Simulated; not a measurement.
**B4C: from a guess to a relaxed structure**

Aim: relax a trial structure of B4C and see where it ends.

Method: DFT PBE, scalar-relativistic, plane waves, PAW.

## 1. The structure to begin with

Symmetry: I4/mmm, No. 139, tetragonal system. Conventional cell: a = 3.415 Å, b = 3.415 Å, c = 6.506 Å, α = 90.00°, β = 90.00°, γ = 90.00°. B (site symmetry 4mm) is surrounded by 1 C at 1.59 Å. B (site symmetry mmm) has 2 C at 1.71 Å as nearest neighbours. Around C (site symmetry 4/mmm) lie 6 B at 1.59 to 1.71 Å.

As a file:

```
CELL_PARAMETERS angstrom
-1.70758 1.70758 3.25298
1.70758 -1.70758 3.25298
1.70758 1.70758 -3.25298
ATOMIC_POSITIONS crystal
B 0.75561 0.75561 0.00000
B 0.50000 0.00000 0.50000
B 0.00000 0.50000 0.50000
B 0.24439 0.24439 0.00000
C 0.00000 0.00000 0.00000
```

The cell is invented: species swapped into a database cell of SnF4 (I4/mmm, No. 139), with C on the Sn sites and B on the F sites. Lengths come from tabulated atomic sizes and are only a guess.

## 2. The guess as it stands, on a coarse mesh

The input, input.yaml:

```yaml
crystal:
  lattice:
    - [-1.70757619, 1.70757619, 3.25298257]
    - [1.70757619, -1.70757619, 3.25298257]
    - [1.70757619, 1.70757619, -3.25298257]
  atoms:
    - { symbol: B, position: [0.75560892, 0.75560892, 0.0] }
    - { symbol: B, position: [0.5, 0.0, 0.5] }
    - { symbol: B, position: [0.0, 0.5, 0.5] }
    - { symbol: B, position: [0.24439108, 0.24439108, 0.0] }
    - { symbol: C, position: [0.0, 0.0, 0.0] }
basis:
  ecutwfc: 420
kpoints:
  mp_grid: { grid: [8, 8, 8] }
hamiltonian:
  xc: pbe
scf:
  occupations: { method: gaussian, width: 0.1 }
  lower_state_search: "off"
output:
  forces: true
  stress: true
  eigenvalues: true
```

The run is started by

```sh
$ dft run input.yaml --threads 1 --pin off --max-ram 2560MiB --backend cpu --events-out ev --progress --plain --runs-dir out
```

The program printed, shortened:

```text
Warning: RAYON_NUM_THREADS=1 ignored (pool sized by the plan → 1); use --threads N
[...]
Pseudopotentials: kind: paw
Pseudopotential: B, paw, valence charge 3, recommended cutoff 420 eV (normal), B.paw
Pseudopotential: C, paw, valence charge 4, recommended cutoff 420 eV (normal), C.paw
Functional definition: PBE
[...]
Crystal: 5 atoms, lattice volume = 37.940 Å³
Basis set: ecut = 420 eV, 755 PW (Γ), exchange–correlation on 60×60×60 points (8 copies of the dense FFT grid, shifted against one another)
Bands: 13, of which v1, the nominal top of the filled ones, is band 8 counted from 1 (7 counted from 0)
Symmetry: 16 space group operations
Space group: I4/mmm (ITA 139), of the structure as read, at distance tolerance 3.4e-5 Å
[...]
E sigma→0 (E₀):  -864.856841 eV
Entropy (-TS):   -0.010515 eV (-2.103 meV/atom)
Fermi energy:    10.044705 eV
[...]
--- Forces (eV/Å), atoms counted from 1 ---
  atom   1  B      0.00000000     0.00000000    -1.09323356
  atom   2  B      0.00000000     0.00000000     0.00000000
  atom   3  B      0.00000000     0.00000000    -0.00000000
  atom   4  B     -0.00000000    -0.00000000     1.09323356
  atom   5  C     -0.00000000     0.00000000     0.00000000
[...]
--- Stress (GPa, compression-positive) ---
       -6.579289       0.000000      -0.000000
        0.000000      -6.579289       0.000000
       -0.000000      -0.000000      -9.791791
  P = ⅓ Tr σ = -7.6501 GPa (-76.501 kbar)
--- Band table (eV; the first three rows and the last of 59) ---
  k-point 0: bands = ["-7.7401", "1.1838", "2.3796", "2.3796", "4.0932", "8.2749", "8.2749", "8.9373", "9.0637", "9.1547", "10.3651", "12.3060", "12.3060"]
[...]
```

Wall time 0.87 s (1 thread of AMD EPYC 9R45 (Zen 5), shared host); peak memory 0.35 GiB.

From the probe: pressure -7.7 GPa, largest force 1.09 eV/Å, gap on this mesh none (metal). A cheap, loose relaxation comes first.

## 3. Spin check on a coarse mesh

input.yaml, as its differences from that of step 2:

```diff
@@ -10,3 +10,3 @@
     - { symbol: B, position: [0.24439108, 0.24439108, 0.0] }
-    - { symbol: C, position: [0.0, 0.0, 0.0] }
+    - { symbol: C, position: [0.0, 0.0, 0.0], spin: 1.0 }
 basis:
@@ -24 +24,4 @@
   eigenvalues: true
+  populations: true
+magnetization:
+  spin_polarized: true
```

The run is started by

```sh
$ dft run input.yaml --threads 1 --pin off --max-ram 2560MiB --backend cpu --events-out ev --progress --plain --runs-dir out
```

The program printed, shortened:

```text
[...]
SCF converged after 14 iterations
Magnetization: -0.0000 μB (8.0000 up, 8.0000 down)
Absolute magnetization: 0.0000 μB (∫|ρ↑−ρ↓|, with the PAW one-centre terms)
Spin contamination: 0.0000 ħ² per cell (⟨S²⟩ above its minimum at these occupations)
[...]
--- Band table (eV; the first three rows and the last of 118) ---
  k-point 0 ↑: bands = ["-7.7401", "1.1838", "2.3796", "2.3796", "4.0932", "8.2749", "8.2749", "8.9373", "9.0637", "9.1547", "10.3651", "12.3060", "12.3060", "18.0513"]
[...]
--- Löwdin populations: 5 sites ---
  site symbol       q [e]    m [muB]
     0      B      2.9879     0.0000
     1      B      2.7900    -0.0000
     2      B      2.7900    -0.0000
     3      B      2.9879     0.0000
     4      C      4.3434     0.0000
  spilling = 0.006292 (of n_electrons = 16.000000)
```

Run time: 3 s. Hardware: 1 thread of AMD EPYC 9R45 (Zen 5), shared host; peak memory 0.38 GiB.

Site by site:

| atom | Löwdin electrons |
| --- | --- |
| B1 | 2.99 |
| B2 | 2.79 |
| B3 | 2.79 |
| B4 | 2.99 |
| C5 | 4.34 |

The same cell is solved with trial moments on C. The largest site moment that stays is 0.00 μB and the cell's total 0.00 μB. The workflow keeps spin only above 0.25 μB on a site, so the next run goes without spin.

## 4. Rough relaxation on the coarse mesh

input.yaml, as its differences from that of step 3:

```diff
@@ -10,3 +10,3 @@
     - { symbol: B, position: [0.24439108, 0.24439108, 0.0] }
-    - { symbol: C, position: [0.0, 0.0, 0.0], spin: 1.0 }
+    - { symbol: C, position: [0.0, 0.0, 0.0] }
 basis:
@@ -24,4 +24,6 @@
   eigenvalues: true
-  populations: true
-magnetization:
-  spin_polarized: true
+relax:
+  adjacent_minimum: "off"
+  f_tol: 0.04
+  max_steps: 70
+  cell: { stress_tol: 0.4 }
```

The run is started by

```sh
$ dft run input.yaml --threads 1 --pin off --max-ram 2560MiB --backend cpu --events-out ev --progress --plain --runs-dir out
```

The program printed:

```text
Warning: RAYON_NUM_THREADS=1 ignored (pool sized by the plan → 1); use --threads N
Engine: dft, x86_64-unknown-linux-gnu
[... 4 set-up lines as earlier in the session ...]
  parameter kappa = 0.804
  parameter beta = 0.06672455060314922
  exchange = pbe_x(kappa = kappa, mu = beta*pi^2/3)
  correlation = pbe_c(beta = beta)
Crystal: 5 atoms, lattice volume = 37.940 Å³
Basis set: ecut = 420 eV, 755 PW (Γ), exchange–correlation on 60×60×60 points (8 copies of the dense FFT grid, shifted against one another)
Bands: 13, of which v1, the nominal top of the filled ones, is band 8 counted from 1 (7 counted from 0)
[... 2 set-up lines as earlier in the session ...]
k-points: 59 of 512
Non-local potential: B, projectors of the file, l = 0: 2, l = 1: 2, l = 2: 1
Non-local potential: C, projectors of the file, l = 0: 2, l = 1: 2, l = 2: 1
PAW form: soft (Blöchl's): semilocal exchange-correlation on the pseudo side does not see the compensation charge
PAW one-centre angular grid: B, 110 points (default); XC on 64 Gauss nodes
PAW one-centre angular grid: C, 110 points (default); XC on 64 Gauss nodes
Initial density: superposition of atomic densities (neutral atoms: chi_scale 0, normalization atom), corrected by the library's trained network
Initial wavefunctions: pseudopotential atomic-orbital guess
Functional: x = pbe(κ = 0.804, μ = 0.2195149727645171), c = pbe(β = 0.06672455060314922)
SCF iter   1: F=—  HF=-864.869480 eV  |F-HF|=—  |Δ(HF+E_count)|=         —  Δρ=8.29e-3  dr2=3.33e-2  ethr=1.77e-3  ⟨swp⟩=4.6  Hψ=3917  notcnv=0
preconditioner: auto → Kerker (q_TF=auto, 2.363 Å⁻¹)  [metal: Δε(μ)=0.021 eV  Ē_g=10.289 eV  σ=0.100 eV  W_gap=0.12  n_scr=10 (ndim 8)  ℏωp=24.1 eV  f_vac=0.000  D(μ)=2.12/eV (n_scr^D=14)]
SCF iter   2: F=—  HF=-864.862703 eV  |F-HF|=—  |Δ(HF+E_count)|=   6.78e-3  Δρ=3.37e-3  dr2=4.46e-3  ethr=2.08e-4  ⟨swp⟩=1.1  Hψ=1249  notcnv=0
SCF iter   3: F=—  HF=-864.862102 eV  |F-HF|=—  |Δ(HF+E_count)|=   6.01e-4  Δρ=1.10e-3  dr2=2.92e-4  ethr=2.79e-5  ⟨swp⟩=2.6  Hψ=1223  notcnv=0
SCF iter   4: F=—  HF=-864.862100 eV  |F-HF|=—  |Δ(HF+E_count)|=   2.91e-6  Δρ=1.22e-4  dr2=5.30e-6  ethr=1.82e-6  ⟨swp⟩=2.0  Hψ=1160  notcnv=0
SCF iter   5: F=—  HF=-864.862098 eV  |F-HF|=—  |Δ(HF+E_count)|=   1.20e-6  Δρ=2.87e-5  dr2=2.74e-7  ethr=3.31e-8  ⟨swp⟩=2.4  Hψ=1182  notcnv=0
SCF iter   6: F=-864.862098 eV  HF=-864.862098 eV  |F-HF|=5.06e-9  |Δ(HF+E_count)|=   1.80e-8  Δρ=6.57e-6  dr2=1.35e-8  ethr=6.25e-10  ⟨swp⟩=6.2  Hψ=3094  notcnv=0
SCF 1 converged in 6 iterations: F = -864.862098 eV  dr2 = 1.35e-8
relax step   1: F+E_penalty+E_count = -864.86209834 eV  Δ(F+E_penalty+E_count) = +0.000e0 eV  max|allowed force component| = 1.093e0 eV/Å  Δτ_max = 0.0000 Å  P = -7.650 GPa  Ω = 37.940 Å³  (6 SCF iters, dr2 threshold 1.00e-7 eV, accepted)
Crystal: 5 atoms, lattice volume = 35.837 Å³
Basis set: ecut = 420 eV, 715 PW (Γ), exchange–correlation on 60×60×60 points (8 copies of the dense FFT grid, shifted against one another)
Initial density: handed on by an earlier stage of this run
Initial wavefunctions: those handed on with the density
iter 1 solved again at ethr=2.78e-4 eV; its pass at ethr=3.10e-3 eV (dr2=4.44e-2 eV) is discarded
SCF iter   1: F=—  HF=-865.169296 eV  |F-HF|=—  |Δ(HF+E_count)|=         —  Δρ=1.05e-2  dr2=4.43e-2  ethr=2.78e-4  ⟨swp⟩=1.0  Hψ=5733  notcnv=0
preconditioner: auto → Kerker (q_TF=auto, 2.385 Å⁻¹)  [metal: Δε(μ)=0.003 eV  Ē_g=10.540 eV  σ=0.100 eV  W_gap=0.02  n_scr=10 (ndim 8)  ℏωp=24.8 eV  f_vac=0.000  D(μ)=1.81/eV (n_scr^D=14)]
SCF iter   2: F=—  HF=-865.161280 eV  |F-HF|=—  |Δ(HF+E_count)|=   8.02e-3  Δρ=5.75e-3  dr2=1.20e-2  ethr=2.77e-4  ⟨swp⟩=1.1  Hψ=777  notcnv=0
SCF iter   3: F=—  HF=-865.158260 eV  |F-HF|=—  |Δ(HF+E_count)|=   3.02e-3  Δρ=9.80e-4  dr2=4.40e-4  ethr=7.47e-5  ⟨swp⟩=2.2  Hψ=1113  notcnv=0
SCF iter   4: F=—  HF=-865.158129 eV  |F-HF|=—  |Δ(HF+E_count)|=   1.31e-4  Δρ=2.04e-4  dr2=9.78e-6  ethr=2.75e-6  ⟨swp⟩=2.7  Hψ=1239  notcnv=0
SCF iter   5: F=—  HF=-865.158130 eV  |F-HF|=—  |Δ(HF+E_count)|=   4.63e-7  Δρ=5.48e-5  dr2=8.28e-7  ethr=6.11e-8  ⟨swp⟩=2.3  Hψ=1239  notcnv=0
SCF iter   6: F=-865.158130 eV  HF=-865.158130 eV  |F-HF|=3.07e-12  |Δ(HF+E_count)|=   3.19e-8  Δρ=7.78e-6  dr2=1.44e-8  ethr=3.12e-9  ⟨swp⟩=5.1  Hψ=3660  notcnv=0
SCF 2 converged in 6 iterations: F = -865.158130 eV  dr2 = 1.44e-8
relax step   2: F+E_penalty+E_count = -865.15812951 eV  Δ(F+E_penalty+E_count) = -2.960e-1 eV  max|allowed force component| = 6.647e-1 eV/Å  Δτ_max = 0.0851 Å  P = -1.562 GPa  Ω = 35.837 Å³  energy of the carried Pulay correction = +5.271e-3 eV  (6 SCF iters, dr2 threshold 5.00e-7 eV, accepted)
Crystal: 5 atoms, lattice volume = 34.097 Å³
Basis set: ecut = 420 eV, 689 PW (Γ), exchange–correlation on 60×60×60 points (8 copies of the dense FFT grid, shifted against one another)
iter 1 solved again at ethr=2.44e-4 eV; its pass at ethr=3.10e-3 eV (dr2=3.90e-2 eV) is discarded
SCF iter   1: F=—  HF=-865.412361 eV  |F-HF|=—  |Δ(HF+E_count)|=         —  Δρ=1.16e-2  dr2=3.90e-2  ethr=2.44e-4  ⟨swp⟩=1.0  Hψ=5796  notcnv=0
preconditioner: auto → Kerker (q_TF=auto, 2.405 Å⁻¹)  [metal: Δε(μ)=0.059 eV  Ē_g=10.812 eV  σ=0.100 eV  W_gap=0.31  n_scr=10 (ndim 8)  ℏωp=25.4 eV  f_vac=0.000  D(μ)=1.46/eV (n_scr^D=14)]
SCF iter   2: F=—  HF=-865.405141 eV  |F-HF|=—  |Δ(HF+E_count)|=   7.22e-3  Δρ=6.41e-3  dr2=1.18e-2  ethr=2.44e-4  ⟨swp⟩=1.0  Hψ=767  notcnv=0
SCF iter   3: F=—  HF=-865.401858 eV  |F-HF|=—  |Δ(HF+E_count)|=   3.28e-3  Δρ=9.01e-4  dr2=3.27e-4  ethr=7.38e-5  ⟨swp⟩=2.2  Hψ=1170  notcnv=0
SCF iter   4: F=—  HF=-865.401767 eV  |F-HF|=—  |Δ(HF+E_count)|=   9.02e-5  Δρ=2.14e-4  dr2=1.06e-5  ethr=2.04e-6  ⟨swp⟩=2.8  Hψ=1264  notcnv=0
SCF iter   5: F=—  HF=-865.401767 eV  |F-HF|=—  |Δ(HF+E_count)|=   3.23e-7  Δρ=4.96e-5  dr2=5.07e-7  ethr=6.62e-8  ⟨swp⟩=2.6  Hψ=1281  notcnv=0
SCF iter   6: F=-865.401767 eV  HF=-865.401767 eV  |F-HF|=9.07e-10  |Δ(HF+E_count)|=   2.07e-8  Δρ=6.46e-6  dr2=7.21e-9  ethr=3.12e-9  ⟨swp⟩=5.1  Hψ=3623  notcnv=0
SCF 3 converged in 6 iterations: F = -865.401767 eV  dr2 = 7.21e-9
relax step   3: F+E_penalty+E_count = -865.40176701 eV  Δ(F+E_penalty+E_count) = -2.436e-1 eV  max|allowed force component| = 2.219e-1 eV/Å  Δτ_max = 0.0820 Å  P = +6.352 GPa  Ω = 34.097 Å³  energy of the carried Pulay correction = +9.864e-3 eV  (6 SCF iters, dr2 threshold 5.00e-7 eV, accepted)
[... from here on, the SCF cycles and remarks between the steps are left out ...]
relax step   4: F+E_penalty+E_count = -865.61838866 eV  Δ(F+E_penalty+E_count) = -2.166e-1 eV  max|allowed force component| = 4.219e-1 eV/Å  Δτ_max = 0.0834 Å  P = +11.798 GPa  Ω = 32.833 Å³  energy of the carried Pulay correction = +1.334e-2 eV  (6 SCF iters, dr2 threshold 5.00e-7 eV, accepted)
relax step   5: F+E_penalty+E_count = -866.14627983 eV  Δ(F+E_penalty+E_count) = -5.279e-1 eV  max|allowed force component| = 1.376e0 eV/Å  Δτ_max = 0.0935 Å  P = +11.425 GPa  Ω = 32.207 Å³  energy of the carried Pulay correction = +1.511e-2 eV  (6 SCF iters, dr2 threshold 5.00e-7 eV, accepted)
relax step   6: F+E_penalty+E_count = -866.91928158 eV  Δ(F+E_penalty+E_count) = -7.730e-1 eV  max|allowed force component| = 2.509e0 eV/Å  Δτ_max = 0.0962 Å  P = +11.951 GPa  Ω = 31.463 Å³  energy of the carried Pulay correction = +1.726e-2 eV  (6 SCF iters, dr2 threshold 5.00e-7 eV, accepted)
relax step   7: F+E_penalty+E_count = -867.75326716 eV  Δ(F+E_penalty+E_count) = -8.340e-1 eV  max|allowed force component| = 1.045e0 eV/Å  Δτ_max = 0.1015 Å  P = +18.139 GPa  Ω = 30.557 Å³  energy of the carried Pulay correction = +1.993e-2 eV  (6 SCF iters, dr2 threshold 5.00e-7 eV, accepted)
relax step   8: F+E_penalty+E_count = -867.66677228 eV  Δ(F+E_penalty+E_count) = +8.649e-2 eV  max|allowed force component| = 6.171e0 eV/Å  Δτ_max = 0.0897 Å  P = +31.714 GPa  Ω = 30.551 Å³  energy of the carried Pulay correction = +1.995e-2 eV  (6 SCF iters, dr2 threshold 5.00e-7 eV, rejected (line search))
relax step   9: F+E_penalty+E_count = -868.06588301 eV  Δ(F+E_penalty+E_count) = -3.126e-1 eV  max|allowed force component| = 4.367e-2 eV/Å  Δτ_max = 0.0201 Å  P = +10.573 GPa  Ω = 31.543 Å³  energy of the carried Pulay correction = +1.703e-2 eV  (7 SCF iters, accepted)
relax step  10: F+E_penalty+E_count = -868.20866094 eV  Δ(F+E_penalty+E_count) = -1.428e-1 eV  max|allowed force component| = 4.241e-1 eV/Å  Δτ_max = 0.0120 Å  P = +10.279 GPa  Ω = 32.174 Å³  energy of the carried Pulay correction = +1.521e-2 eV  (5 SCF iters, dr2 threshold 5.00e-7 eV, accepted)
relax step  11: F+E_penalty+E_count = -868.16060742 eV  Δ(F+E_penalty+E_count) = +4.805e-2 eV  max|allowed force component| = 3.060e-1 eV/Å  Δτ_max = 0.0092 Å  P = -12.819 GPa  Ω = 35.338 Å³  energy of the carried Pulay correction = +6.564e-3 eV  (6 SCF iters, dr2 threshold 5.00e-7 eV, rejected (line search))
relax step  12: F+E_penalty+E_count = -868.24728780 eV  Δ(F+E_penalty+E_count) = -3.863e-2 eV  max|allowed force component| = 1.654e-2 eV/Å  Δτ_max = 0.0048 Å  P = +0.218 GPa  Ω = 33.491 Å³  energy of the carried Pulay correction = +1.152e-2 eV  (7 SCF iters, accepted)
relax step  13: F+E_penalty+E_count = -868.28882700 eV  Δ(F+E_penalty+E_count) = -4.154e-2 eV  max|allowed force component| = 2.185e-2 eV/Å  Δτ_max = 0.0000 Å  P = +1.132 GPa  Ω = 33.491 Å³  stress off target by 1.93e0 GPa  SCF on the basis re-selected at this cell (its energy is not comparable with the rows above)  (5 SCF iters)
relax step  14: F+E_penalty+E_count = -868.29016434 eV  Δ(F+E_penalty+E_count) = -1.337e-3 eV  max|allowed force component| = 6.942e-3 eV/Å  Δτ_max = 0.0000 Å  P = +0.037 GPa  Ω = 33.730 Å³  energy of the carried Pulay correction = -5.127e-4 eV  (4 SCF iters, dr2 threshold 5.00e-7 eV, accepted)
relax step  15: F+E_penalty+E_count = -868.29017667 eV  Δ(F+E_penalty+E_count) = -1.233e-5 eV  max|allowed force component| = 2.472e-3 eV/Å  Δτ_max = 0.0002 Å  P = +0.023 GPa  Ω = 33.759 Å³  energy of the carried Pulay correction = -5.714e-4 eV  (3 SCF iters, dr2 threshold 4.25e-7 eV, accepted)
iter 1 solved again at ethr=1.95e-8 eV; its pass at ethr=3.10e-3 eV (dr2=3.12e-6 eV) is discarded
SCF iter   1: F=—  HF=-868.290803 eV  |F-HF|=—  |Δ(HF+E_count)|=         —  Δρ=4.22e-5  dr2=2.05e-7  ethr=1.95e-8  ⟨swp⟩=3.5  Hψ=6290  notcnv=0
preconditioner: auto → Kerker (q_TF=auto, 2.409 Å⁻¹)  [metal: Δε(μ)=0.032 eV  Ē_g=11.591 eV  σ=0.100 eV  W_gap=0.18  n_scr=12 (ndim 8)  ℏωp=25.6 eV  f_vac=0.000  D(μ)=1.79/eV (n_scr^D=14)]
SCF iter   2: F=—  HF=-868.290820 eV  |F-HF|=—  |Δ(HF+E_count)|=   1.74e-5  Δρ=2.32e-5  dr2=6.38e-8  ethr=1.28e-9  ⟨swp⟩=1.4  Hψ=853  notcnv=0
SCF iter   3: F=-868.290820 eV  HF=-868.290820 eV  |F-HF|=5.02e-10  |Δ(HF+E_count)|=   6.31e-8  Δρ=2.59e-6  dr2=1.94e-9  ethr=2.00e-11  ⟨swp⟩=4.0  Hψ=4001  notcnv=0
SCF 16 converged in 3 iterations: F = -868.290820 eV  dr2 = 1.94e-9
relax step  16: F+E_penalty+E_count = -868.29082032 eV  Δ(F+E_penalty+E_count) = -6.436e-4 eV  max|allowed force component| = 2.201e-3 eV/Å  Δτ_max = 0.0000 Å  P = +0.048 GPa  Ω = 33.759 Å³  stress off target by 6.84e-2 GPa  SCF on the basis re-selected at this cell (its energy is not comparable with the rows above)  (3 SCF iters)
basis re-selected at this cell: Δ(F+E_penalty+E_count) = -6.436e-4 eV, ΔP = +0.025 GPa vs the last step (what re-selecting the basis moved, of the pressure what is left beyond the Pulay correction that the steps carried, after the strain that the cell walked since its last selection, with what the two solves' SCF thresholds leave and, on support functions, any second-order correction that the steps lacked; it is no measure of the basis error at this ecutwfc). This SCF's stress stands 6.84e-2 GPa from its target on what of the cell is left free (relax.cell.stress_tol is 4.00e-1 GPa) and its largest allowed force component is 2.20e-3 eV/Å (relax.f_tol is 4.00e-2 eV/Å): within both
SCF converged after 3 iterations
Free energy (F): -868.290820 eV
Harris-Foulkes:  -868.290820 eV  (|F-HF|=5.02e-10)
Internal energy: -868.281890 eV  (E = F + TS)
E sigma→0 (E₀):  -868.286355 eV
Entropy (-TS):   -0.008930 eV (-1.786 meV/atom)
Fermi energy:    11.473205 eV
--- Per-component energies (eV) ---
  E_band       = 63.001460
  E_kinetic    = 279.836472
  E_local      = -124.817818  (includes V_loc(G=0)·N_el)
  E_nonlocal   = 74.557812
  E_hartree    = 30.379259
  E_xc         = -175.173212
  E_vxc        = -210.477238  (∫ρ·V_xc dr)
  E_paw        = -413.094233  (= ΣΔE_a)
  E_vpaw       = -16.856232  (= ΣTr[D̂ρ^β])
  E_aug_tail   = -0.000004  (compensation charges beyond the density's cutoff)
  E_ewald      = -539.970167
  E_smearing   = -0.008930  (= −TS)
  E_closure    = -0.000000  (closes the sum)
  Σ components = -868.290820   (vs F -868.290820, Δ=0.00e0)
--- Forces (eV/Å), atoms counted from 1 ---
  atom   1  B      0.00000000    -0.00000000     0.00220141
  atom   2  B     -0.00000000     0.00000000     0.00000000
  atom   3  B      0.00000000    -0.00000000    -0.00000000
  atom   4  B     -0.00000000     0.00000000    -0.00220141
  atom   5  C      0.00000000     0.00000000     0.00000000
  max |Σ_I F_I| component: 1.04e-17 eV/Å
--- Stress (GPa, compression-positive) ---
        0.068442       0.000000       0.000000
        0.000000       0.068442      -0.000000
        0.000000       0.000000       0.006841
  P = ⅓ Tr σ = 0.0479 GPa (0.479 kbar)
--- Band table (eV; the first three rows and the last of 59) ---
  k-point 0: bands = ["-6.3788", "2.8529", "3.9724", "6.3089", "6.3089", "7.6933", "7.6933", "8.8772", "11.4124", "11.4972", "11.4972", "11.8138", "17.9684"]
  k-point 1: bands = ["-6.1458", "2.2276", "3.7413", "5.6001", "6.1703", "7.7188", "7.8495", "7.8855", "12.1344", "12.1363", "12.7626", "13.0222", "18.0908"]
  k-point 2: bands = ["-5.4631", "1.1686", "3.2247", "3.2691", "5.7188", "6.5762", "8.2728", "9.9465", "13.7801", "13.7888", "14.0120", "15.7226", "17.2600"]
  k-point 58: bands = ["-2.4378", "0.0750", "1.0579", "1.7118", "1.7118", "4.7849", "10.9466", "11.7208", "11.7208", "14.3707", "16.7069", "16.7069", "21.2435"]
--- Relaxed structure (14 steps of the walk, 12 accepted, 2 SCFs on fresh bases) ---
  F+E_penalty+E_count = -868.29082032 eV   max|allowed force component| = 2.201e-3 eV/Å   (the final SCF, on the basis selected at the relaxed cell)
  cell:  # Å, volume = 33.7589 Å³
    - [-1.9464356536372465, 1.9464356536372465, 2.227658509195711]
    - [1.9464356536372465, -1.9464356536372465, 2.227658509195711]
    - [1.9464356536372465, 1.9464356536372465, -2.227658509195711]
  atoms:
    - { symbol: B, position: [0.6703871975080976, 0.6703871975080976, 3.418667949797239e-37] }
    - { symbol: B, position: [0.5, 8.532346859647921e-19, 0.5] }
    - { symbol: B, position: [8.532346859647919e-19, 0.5, 0.5] }
    - { symbol: B, position: [0.3296128024919025, 0.3296128024919025, -1.7467691839383177e-35] }
    - { symbol: C, position: [8.532346859647919e-19, 8.532346859647918e-19, -1.1122330727371838e-34] }
```

Wall time 15 s (1 thread of AMD EPYC 9R45 (Zen 5), shared host); peak memory 0.36 GiB.

The steps of the relaxation:

| step | energy from step 1 (eV/cell) | largest force component (eV/Å) | pressure (GPa) | volume (Å³) |
| --- | --- | --- | --- | --- |
| 1 | 0.0000 | 1.0932 | -7.65 | 37.94 |
| 2 | -0.2960 | 0.6647 | -1.56 | 35.84 |
| 3 | -0.5397 | 0.2219 | 6.35 | 34.10 |
| 4 | -0.7563 | 0.4219 | 11.80 | 32.83 |
| 5 | -1.2842 | 1.3760 | 11.42 | 32.21 |
| 6 | -2.0572 | 2.5088 | 11.95 | 31.46 |
| 7 | -2.8912 | 1.0450 | 18.14 | 30.56 |
| 8 | -2.8047 | 6.1709 | 31.71 | 30.55 |
| 9 | -3.2038 | 0.0437 | 10.57 | 31.54 |
| 10 | -3.3466 | 0.4241 | 10.28 | 32.17 |
| 11 | -3.2985 | 0.3060 | -12.82 | 35.34 |
| 12 | -3.3852 | 0.0165 | 0.22 | 33.49 |
| 13 | -3.4267 | 0.0218 | 1.13 | 33.49 |
| 14 | -3.4281 | 0.0069 | 0.04 | 33.73 |
| 15 | -3.4281 | 0.0025 | 0.02 | 33.76 |
| 16 | -3.4287 | 0.0022 | 0.05 | 33.76 |

Step 1 is the start. Steps 13, 16 each repeat the geometry before them on a plane-wave basis chosen anew, so the energy can jump there without any move. Steps 8, 11 were tried and not accepted.

Lengths and angles in the start's conventional setting:

|  | before | after | change |
| --- | --- | --- | --- |
| a (Å) | 3.415 | 3.893 | +14.0 % |
| b (Å) | 3.415 | 3.893 | +14.0 % |
| c (Å) | 6.506 | 4.455 | -31.5 % |
| volume (Å³/atom) | 7.59 | 6.75 | -11.0 % |
| shortest distance (Å) | 1.590 | 1.469 | -7.6 % |
| space group (0.01 Å) | I4/mmm | I4/mmm | same |

The run keeps the 16 symmetry operations of the start, so it could not have lowered the symmetry.

(Continued in part 2 of 2.)
